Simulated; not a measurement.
# Li2ThN2: checks on the settings of a gradient run

Aim: follow the field gradients at the nuclei of Li2ThN2 through further changes. The cell is a structure deposited in the COD. Its positions were relaxed in an earlier run. Planned: a check of preconditioner with hubbard; a check of hubbard with kind; a check of method with width; a check of accuracy.

Program: an electronic-structure code. Level of theory: DFT, PBE, plane-wave PAW, default files, scalar-relativistic, as far as a step names no other. These are calculated values, not measurements.

**1. Starting point**

The structure is trigonal, space group P-3 (No. 147). Conventional cell: a = 6.398 Å, b = 6.398 Å, c = 5.547 Å, α = 90.00°, β = 90.00°, γ = 120.00°. Li (site symmetry 1) is surrounded by 3 N at 2.05 to 2.33 Å. Th (site symmetry -3) has 6 N at 2.49 Å as nearest neighbours. Th (site symmetry 3) is surrounded by 6 N at 2.44 to 2.51 Å. N (site symmetry 1) has 3 Li at 2.05 to 2.33 Å and 3 Th at 2.44 to 2.51 Å as nearest neighbours.

Coordinates:

```xyz
15
Lattice="6.3980 0.0000 0.0000 -3.1990 5.5408 0.0000 0.0000 0.0000 5.5470" Properties=species:S:1:pos:R:3 pbc="T T T"
Li    2.1703    0.3160    3.2720
Li    5.0392    1.7215    3.2720
Li    2.3875    3.5033    3.2720
Li    1.0287    5.2249    2.2750
Li   -1.8402    3.8193    2.2750
Li    0.8115    2.0375    2.2750
Th    0.0000    0.0000    0.0000
Th    0.0000    3.6939   -0.1562
Th    3.1990    1.8469    5.7032
N     2.1497   -0.0641    1.2620
N     5.3787    1.8937    1.2620
N     2.0686    3.7112    1.2620
N     1.0493    5.6050    4.2850
N    -2.1797    3.6471    4.2850
N     1.1304    1.8296    4.2850
```

The earlier run gave: gap on the mesh 2.22 eV, largest force 0.018 eV/Å, pressure 0.3 GPa.

The printed gradients, by site:

| site | atoms | first shell | V_zz (10²¹ V/m²) | η | C_Q (MHz) |
| --- | --- | --- | --- | --- | --- |
| Li | 1, 2, 3, 4, … | 3 N at 2.05–2.33 Å; also 1 N at 2.69 Å | 0.25 | 0.99 | -0.238 (⁷Li) |
| Th7 | 7 | 6 N at 2.49 Å | 32.9 | 0.00 | – |
| Th8 | 8, 9 | 6 N at 2.44–2.51 Å | 35.2 | 0.00 | – |
| N | 10, 11, 12, 13, … | 3 Li at 2.05–2.33 Å, 3 Th at 2.44–2.51 Å | -1.13 | 0.54 | -0.559 (¹⁴N) |

V_zz is the principal component of the electric field gradient with the largest magnitude, η = (V_xx − V_yy)/V_zz and C_Q = eQV_zz/h. Nuclear quadrupole moments: year-2017 set (Pyykkö). A dash under C_Q marks elements without a common quadrupolar isotope.

**2. Settings changed: scf.mixing.preconditioner = none, hamiltonian.hubbard changed**

input.yaml reads:

```yaml
crystal:
  lattice:
    - [6.397999769, 0.0, 0.0]
    - [-3.1989998845, 5.5408303334, 0.0]
    - [0.0, 0.0, 5.547]
  atoms:
    - { symbol: Li, position: [0.3677242772, 0.0570237601, 0.5898772498] }
    - { symbol: Li, position: [0.9429762399, 0.3107005171, 0.5898772498] }
    - { symbol: Li, position: [0.6892994829, 0.6322757228, 0.5898772498] }
    - { symbol: Li, position: [0.6322757228, 0.9429762399, 0.4101227502] }
    - { symbol: Li, position: [0.0570237601, 0.6892994829, 0.4101227502] }
    - { symbol: Li, position: [0.3107005171, 0.3677242772, 0.4101227502] }
    - { symbol: Th, position: [0.0, 0.0, 0.0] }
    - { symbol: Th, position: [0.3333333333, 0.6666666667, -0.028165362] }
    - { symbol: Th, position: [0.6666666667, 0.3333333333, 1.028165362] }
    - { symbol: "N", position: [0.3302015797, -0.0115734089, 0.2275135305] }
    - { symbol: "N", position: [1.0115734089, 0.3417749886, 0.2275135305] }
    - { symbol: "N", position: [0.6582250114, 0.6697984203, 0.2275135305] }
    - { symbol: "N", position: [0.6697984203, 1.0115734089, 0.7724864695] }
    - { symbol: "N", position: [-0.0115734089, 0.6582250114, 0.7724864695] }
    - { symbol: "N", position: [0.3417749886, 0.3302015797, 0.7724864695] }
kpoints:
  mp_grid: { grid: [4, 4, 4] }
scf:
  occupations: { method: fermi_dirac, width: 0.02 }
  mixing: { preconditioner: none }
hamiltonian:
  xc: pbe
  pseudopotentials: { kind: paw }
  hubbard: { sites: [{ species: Th, l: f, u_eff: 5.0 }], double_counting: amf }
output:
  forces: true
  stress: true
  populations: true
  efg:
    quadrupole_moments_barn: { Li: -0.0401, "N": 0.02044 }
    contact_densities: true
```

Run with:

```console
> dft run input.yaml --threads 1 --pin off --max-ram 3072MiB --backend cpu --events-out ev --progress --plain --runs-dir out
```

The log of the run:

```text
Warning: RAYON_NUM_THREADS=1 ignored (pool sized by the plan → 1); use --threads N
Li: projections on atomic orbitals take those of the free atom 1s2 2s1, of charge +0.00 (hamiltonian.pseudopotentials.projection_atoms); the dataset's partial waves leave at most 8.9e-11 of an orbital's norm unspanned inside its sphere
Th: projections on atomic orbitals take those of the free atom [Xe 4f14 5d10] 5f0 6s2 6p6 6d2 7s2, of charge +0.00 (hamiltonian.pseudopotentials.projection_atoms); the dataset's partial waves leave at most 9.8e-5 of an orbital's norm unspanned inside its sphere
N: projections on atomic orbitals take those of the free atom [He] 2s2 2p3, of charge +0.00 (hamiltonian.pseudopotentials.projection_atoms); the dataset's partial waves leave at most 9.3e-9 of an orbital's norm unspanned inside its sphere
Th: output.efg is read without spin–orbit coupling, which moves field gradients at and beside such atoms by some per cent and up to a factor of two; PAW files take it under magnetization.noncollinear and magnetization.spin_orbit
Engine: dft, x86_64-unknown-linux-gnu
Pseudopotentials: kind: paw
Pseudopotential: Li, paw, valence charge 3, recommended cutoff 420 eV (normal), Li.paw
Pseudopotential: Th, paw, valence charge 12, recommended cutoff 420 eV (normal), Th.paw
Pseudopotential: N, paw, valence charge 5, recommended cutoff 420 eV (normal), N.paw
Functional definition: PBE
  parameter kappa = 0.804
  parameter beta = 0.06672455060314922
  exchange = pbe_x(kappa = kappa, mu = beta*pi^2/3)
  correlation = pbe_c(beta = beta)
Crystal: 15 atoms, lattice volume = 196.642 Å³
Basis set: ecut = 420 eV, 3871 PW (Γ), exchange–correlation on 90×90×80 points (8 copies of the dense FFT grid, shifted against one another)
Bands: 57, of which v1, the nominal top of the filled ones, is band 42 counted from 1 (41 counted from 0)
Symmetry: 6 space group operations
Space group: P-3 (ITA 147), of the structure as read, at distance tolerance 5.8e-5 Å
k-points: 14 of 64
Non-local potential: Li, projectors of the file, l = 0: 3, l = 1: 2, l = 2: 1
Non-local potential: Th, projectors of the file, l = 0: 3, l = 1: 2, l = 2: 2, l = 3: 3
Non-local potential: N, projectors of the file, l = 0: 2, l = 1: 2, l = 2: 1
PAW form: soft (Blöchl's): semilocal exchange-correlation on the pseudo side does not see the compensation charge
PAW one-centre angular grid: Li, 110 points (default); XC on 64 Gauss nodes
PAW one-centre angular grid: Th, 590 points (default); XC on 64 Gauss nodes
PAW one-centre angular grid: N, 110 points (default); XC on 64 Gauss nodes
Initial density: superposition of atomic densities (chi_scale 0.1, normalization cell, long waves of neutral atoms under a Hubbard term (reshape's long-wave potential 0.00 eV rms, cloud 2.77 Å wide))
Initial wavefunctions: pseudopotential atomic-orbital guess
Functional: x = pbe(κ = 0.804, μ = 0.2195149727645171), c = pbe(β = 0.06672455060314922)
SCF iter   1: F=—  HF=-43250.455631 eV  |F-HF|=—  |Δ(HF+E_count)|=         —  Δρ=5.00e-2  dr2=7.58e0  ethr=3.10e-3  ⟨swp⟩=7.5  Hψ=3417  notcnv=0  defer=11
SCF iter   2: F=—  HF=-43250.341340 eV  |F-HF|=—  |Δ(HF+E_count)|=   1.14e-1  Δρ=5.81e-2  dr2=6.67e0  ethr=3.10e-3  ⟨swp⟩=4.5  Hψ=1523  notcnv=0  defer=123
SCF iter   3: F=—  HF=-43249.121661 eV  |F-HF|=—  |Δ(HF+E_count)|=    1.22e0  Δρ=1.56e-2  dr2=5.82e-1  ethr=3.10e-3  ⟨swp⟩=4.9  Hψ=1587  notcnv=0  defer=132
SCF iter   4: F=—  HF=-43249.125624 eV  |F-HF|=—  |Δ(HF+E_count)|=   3.96e-3  Δρ=4.92e-3  dr2=1.19e-1  ethr=6.93e-4  ⟨swp⟩=3.1  Hψ=1225  notcnv=0  defer=132
SCF iter   5: F=—  HF=-43249.109599 eV  |F-HF|=—  |Δ(HF+E_count)|=   1.60e-2  Δρ=1.09e-3  dr2=2.90e-3  ethr=1.42e-4  ⟨swp⟩=3.0  Hψ=1050  notcnv=0  defer=132
SCF iter   6: F=—  HF=-43249.110283 eV  |F-HF|=—  |Δ(HF+E_count)|=   6.84e-4  Δρ=5.23e-4  dr2=8.68e-4  ethr=3.45e-6  ⟨swp⟩=2.9  Hψ=1146  notcnv=0  defer=130
SCF iter   7: F=—  HF=-43249.110224 eV  |F-HF|=—  |Δ(HF+E_count)|=   5.92e-5  Δρ=2.32e-4  dr2=9.49e-5  ethr=1.03e-6  ⟨swp⟩=2.1  Hψ=1003  notcnv=0  defer=130
SCF iter   8: F=—  HF=-43249.110114 eV  |F-HF|=—  |Δ(HF+E_count)|=   1.10e-4  Δρ=5.87e-5  dr2=2.93e-6  ethr=1.13e-7  ⟨swp⟩=2.0  Hψ=1050  notcnv=0  defer=130
SCF iter   9: F=—  HF=-43249.110116 eV  |F-HF|=—  |Δ(HF+E_count)|=   2.33e-6  Δρ=1.20e-5  dr2=1.78e-7  ethr=3.48e-9  ⟨swp⟩=2.0  Hψ=1172  notcnv=0  defer=130
SCF iter  10: F=-43249.110116 eV  HF=-43249.110116 eV  |F-HF|=8.80e-10  |Δ(HF+E_count)|=   1.10e-7  Δρ=2.45e-6  dr2=8.37e-9  ethr=1.19e-10  ⟨swp⟩=13.6  Hψ=4174  notcnv=0
SCF 1 converged in 10 iterations: F = -43249.110116 eV  dr2 = 8.37e-9
SCF converged after 10 iterations
Free energy (F): -43249.110116 eV
Harris-Foulkes:  -43249.110116 eV  (|F-HF|=8.80e-10)
Internal energy: -43249.110116 eV  (E = F + TS)
E sigma→0 (E₀):  -43249.110116 eV
Fermi energy:    10.509222 eV
--- Per-component energies (eV) ---
  E_band       = -446.341877
  E_kinetic    = 1597.286985
  E_local      = -3000.143489  (includes V_loc(G=0)·N_el)
  E_nonlocal   = 553.032246
  E_hartree    = 907.216199
  E_xc         = -1598.983396
  E_vxc        = -1083.143154  (∫ρ·V_xc dr)
  E_hubbard    = -0.095839  (on-site DFT+U / exact-exchange correction)
  E_vhub       = -0.191667  (the Hubbard potential's part of the band-sum identity)
  E_paw        = -37033.623992  (= ΣΔE_a)
  E_vpaw       = -327.618858  (= ΣTr[D̂ρ^β])
  E_aug_tail   = 0.000686  (compensation charges beyond the density's cutoff)
  E_ewald      = -4673.799518
  E_smearing   = -0.000000  (= −TS)
  E_closure    = 0.000000  (closes the sum)
  Σ components = -43249.110116   (vs F -43249.110116, Δ=0.00e0)
DFT+U double counting: amf (around mean field; hamiltonian.hubbard.double_counting)
--- Forces (eV/Å), atoms counted from 1 ---
  atom   1  Li    -0.00534496    -0.00712875    -0.00851930
  atom   2  Li     0.00884616    -0.00106450    -0.00851930
  atom   3  Li    -0.00350120     0.00819325    -0.00851930
  atom   4  Li     0.00534496     0.00712875     0.00851930
  atom   5  Li    -0.00884616     0.00106450     0.00851930
  atom   6  Li     0.00350120    -0.00819325     0.00851930
  atom   7  Th    -0.00000000     0.00000000     0.00000000
  atom   8  Th     0.00000000    -0.00000000     0.01842995
  atom   9  Th    -0.00000000     0.00000000    -0.01842995
  atom  10  N      0.01731592     0.00611717    -0.01913002
  atom  11  N     -0.01395558     0.01193744    -0.01913002
  atom  12  N     -0.00336034    -0.01805461    -0.01913002
  atom  13  N     -0.01731592    -0.00611717     0.01913002
  atom  14  N      0.01395558    -0.01193744     0.01913002
  atom  15  N      0.00336034     0.01805461     0.01913002
  max |Σ_I F_I| component: 1.73e-17 eV/Å
--- Stress (GPa, compression-positive) ---
        0.682887      -0.000000      -0.000000
        0.000000       0.682887       0.000000
       -0.000000       0.000000      -0.866449
  P = ⅓ Tr σ = 0.1664 GPa (1.664 kbar)
--- PAW observables at the nuclei: V_zz in 10²¹ V/m², potentials from the cell's mean, atoms counted from 1 ---
  atom   1  Li V_zz =    +0.245803   η = 0.9866   by run symmetry: allowed   C_q = -0.2383 MHz
            electrostatic potential = -174.510842 V   contact ρ = 94.666942 e/Å³
  atom   2  Li V_zz =    +0.245803   η = 0.9866   by run symmetry: allowed   C_q = -0.2383 MHz
            electrostatic potential = -174.510842 V   contact ρ = 94.666941 e/Å³
  atom   3  Li V_zz =    +0.245803   η = 0.9866   by run symmetry: allowed   C_q = -0.2383 MHz
            electrostatic potential = -174.510842 V   contact ρ = 94.666939 e/Å³
  atom   4  Li V_zz =    +0.245803   η = 0.9866   by run symmetry: allowed   C_q = -0.2383 MHz
            electrostatic potential = -174.510842 V   contact ρ = 94.666942 e/Å³
  atom   5  Li V_zz =    +0.245803   η = 0.9866   by run symmetry: allowed   C_q = -0.2383 MHz
            electrostatic potential = -174.510842 V   contact ρ = 94.666941 e/Å³
  atom   6  Li V_zz =    +0.245803   η = 0.9866   by run symmetry: allowed   C_q = -0.2383 MHz
            electrostatic potential = -174.510842 V   contact ρ = 94.666939 e/Å³
  atom   7  Th V_zz =   +33.555769   η = 0.0000   by run symmetry: allowed
            electrostatic potential = -20415.790500 V   contact ρ = 31074698.699010 e/Å³
  atom   8  Th V_zz =   +35.834962   η = 0.0000   by run symmetry: allowed
            electrostatic potential = -20416.029253 V   contact ρ = 31074705.018372 e/Å³
  atom   9  Th V_zz =   +35.834962   η = 0.0000   by run symmetry: allowed
            electrostatic potential = -20416.029253 V   contact ρ = 31074705.018372 e/Å³
  atom  10  N  V_zz =    -1.138255   η = 0.5760   by run symmetry: allowed   C_q = -0.5626 MHz
            electrostatic potential = -519.256823 V   contact ρ = 1416.136056 e/Å³
  atom  11  N  V_zz =    -1.138255   η = 0.5760   by run symmetry: allowed   C_q = -0.5626 MHz
            electrostatic potential = -519.256823 V   contact ρ = 1416.136056 e/Å³
  atom  12  N  V_zz =    -1.138255   η = 0.5760   by run symmetry: allowed   C_q = -0.5626 MHz
            electrostatic potential = -519.256823 V   contact ρ = 1416.136056 e/Å³
  atom  13  N  V_zz =    -1.138255   η = 0.5760   by run symmetry: allowed   C_q = -0.5626 MHz
            electrostatic potential = -519.256823 V   contact ρ = 1416.136056 e/Å³
  atom  14  N  V_zz =    -1.138255   η = 0.5760   by run symmetry: allowed   C_q = -0.5626 MHz
            electrostatic potential = -519.256823 V   contact ρ = 1416.136056 e/Å³
  atom  15  N  V_zz =    -1.138255   η = 0.5760   by run symmetry: allowed   C_q = -0.5626 MHz
            electrostatic potential = -519.256823 V   contact ρ = 1416.136056 e/Å³
--- Band table (eV; the first three rows and the last of 14) ---
  k-point 0: bands = ["-35.1956", "-35.1375", "-35.1375", "-35.1322", "-35.1322", "-35.0819", "-27.9919", "-27.8165", "-27.7547", "-7.1798", "-7.1798", "-7.1411", "-7.1411", "-7.1267", "-6.1301", "-6.0917", "-5.4236", "-5.4236", "-2.9889", "-1.6503", "-1.6503", "-1.5995", "-1.5995", "-0.9110", "5.9053", "6.6689", "6.7038", "7.1116", "7.1116", "7.2871", "7.2871", "7.3471", "7.3471", "8.2841", "8.3589", "8.3589", "8.3742", "8.3742", "8.7632", "8.7632", "9.2987", "9.3973", "11.7932", "11.9184", "12.4210", "12.9633", "12.9633", "12.9869", "12.9869", "12.9955", "13.9136", "13.9136", "13.9770", "13.9770", "14.0233", "14.1284", "14.1767"]
  k-point 1: bands = ["-35.1955", "-35.1375", "-35.1375", "-35.1322", "-35.1322", "-35.0819", "-27.9920", "-27.8165", "-27.7546", "-7.1802", "-7.1802", "-7.1407", "-7.1407", "-7.1394", "-6.1417", "-6.1031", "-5.4232", "-5.4232", "-2.9456", "-1.6640", "-1.6640", "-1.5964", "-1.5964", "-0.9488", "6.1614", "7.0130", "7.0502", "7.1759", "7.1759", "7.3939", "7.3939", "7.4652", "7.4652", "7.8566", "8.2469", "8.2469", "8.2991", "8.2991", "8.6896", "8.6896", "9.0443", "9.0579", "11.9426", "12.1538", "12.5812", "12.9359", "12.9359", "12.9611", "12.9611", "13.2175", "13.7175", "13.7359", "13.7589", "13.7589", "13.9467", "13.9467", "14.1726"]
  k-point 2: bands = ["-35.1954", "-35.1375", "-35.1375", "-35.1322", "-35.1322", "-35.0820", "-27.9920", "-27.8165", "-27.7546", "-7.1806", "-7.1806", "-7.1519", "-7.1404", "-7.1404", "-6.1532", "-6.1145", "-5.4228", "-5.4228", "-2.9007", "-1.6759", "-1.6759", "-1.5952", "-1.5952", "-0.9883", "6.7569", "7.0984", "7.2261", "7.2261", "7.5094", "7.5874", "7.5874", "7.5960", "7.6081", "7.6081", "8.0659", "8.0659", "8.1881", "8.1881", "8.5115", "8.6278", "8.6278", "8.6463", "12.2748", "12.5202", "12.7038", "12.8903", "12.8903", "12.9446", "12.9446", "13.0594", "13.1371", "13.6197", "13.6197", "13.9125", "13.9125", "13.9382", "14.1695"]
  k-point 13: bands = ["-35.1795", "-35.1634", "-35.1614", "-35.1092", "-35.1086", "-35.0946", "-27.9661", "-27.8130", "-27.7856", "-7.5513", "-7.5348", "-6.9618", "-6.6803", "-6.4048", "-6.3536", "-5.9105", "-5.8972", "-5.6383", "-2.4741", "-2.4687", "-2.1039", "-1.3106", "-0.9541", "-0.9394", "6.3338", "6.3697", "6.4283", "6.8508", "6.9354", "7.1012", "7.3658", "7.4397", "7.4830", "7.9958", "8.4643", "8.5097", "8.6863", "8.7428", "8.8372", "8.8919", "9.0921", "9.1828", "12.1435", "12.3825", "12.4072", "12.5709", "12.6612", "13.0727", "13.4104", "13.4717", "13.5278", "13.5674", "13.6260", "13.7623", "14.0522", "14.0740", "14.1162"]
Occupation matrices written to <dir>
--- Löwdin populations: 15 sites ---
  site symbol       q [e]
     0     Li      2.3289
     1     Li      2.3289
     2     Li      2.3289
     3     Li      2.3289
     4     Li      2.3289
     5     Li      2.3289
     6     Th     11.3569
     7     Th     11.4322
     8     Th     11.4322
     9      N      5.8696
    10      N      5.8696
    11      N      5.8696
    12      N      5.8696
    13      N      5.8696
    14      N      5.8696
  spilling = 0.006997 (of n_electrons = 84.000000)
```

It took 15 s on 1 thread of an x86-64 CPU, shared host; peak memory 0.7 GiB.

State: gap on the mesh 2.27 eV, largest force 0.027 eV/Å, pressure 0.2 GPa.

Against step 1 (V_zz in 10²¹ V/m²):

```csv
site,atoms,"V_zz, PBE relaxed","V_zz, new settings","η, PBE relaxed","η, new settings"
Li,"1, 2, 3, …",0.25,0.25,0.99,0.99
Th7,7,32.9,33.6,0.00,0.00
Th8,"8, 9",35.2,35.8,0.00,0.00
N,"10, 11, 12, …",-1.13,-1.14,0.54,0.58
```

The sizes of the gradients above 0.15 moved by 1.3 % in the median, 2.0 % at the site that moves most (small gradients counted from 0.15; Th7, 32.9 to 33.6).

[end of part 1 of 4]
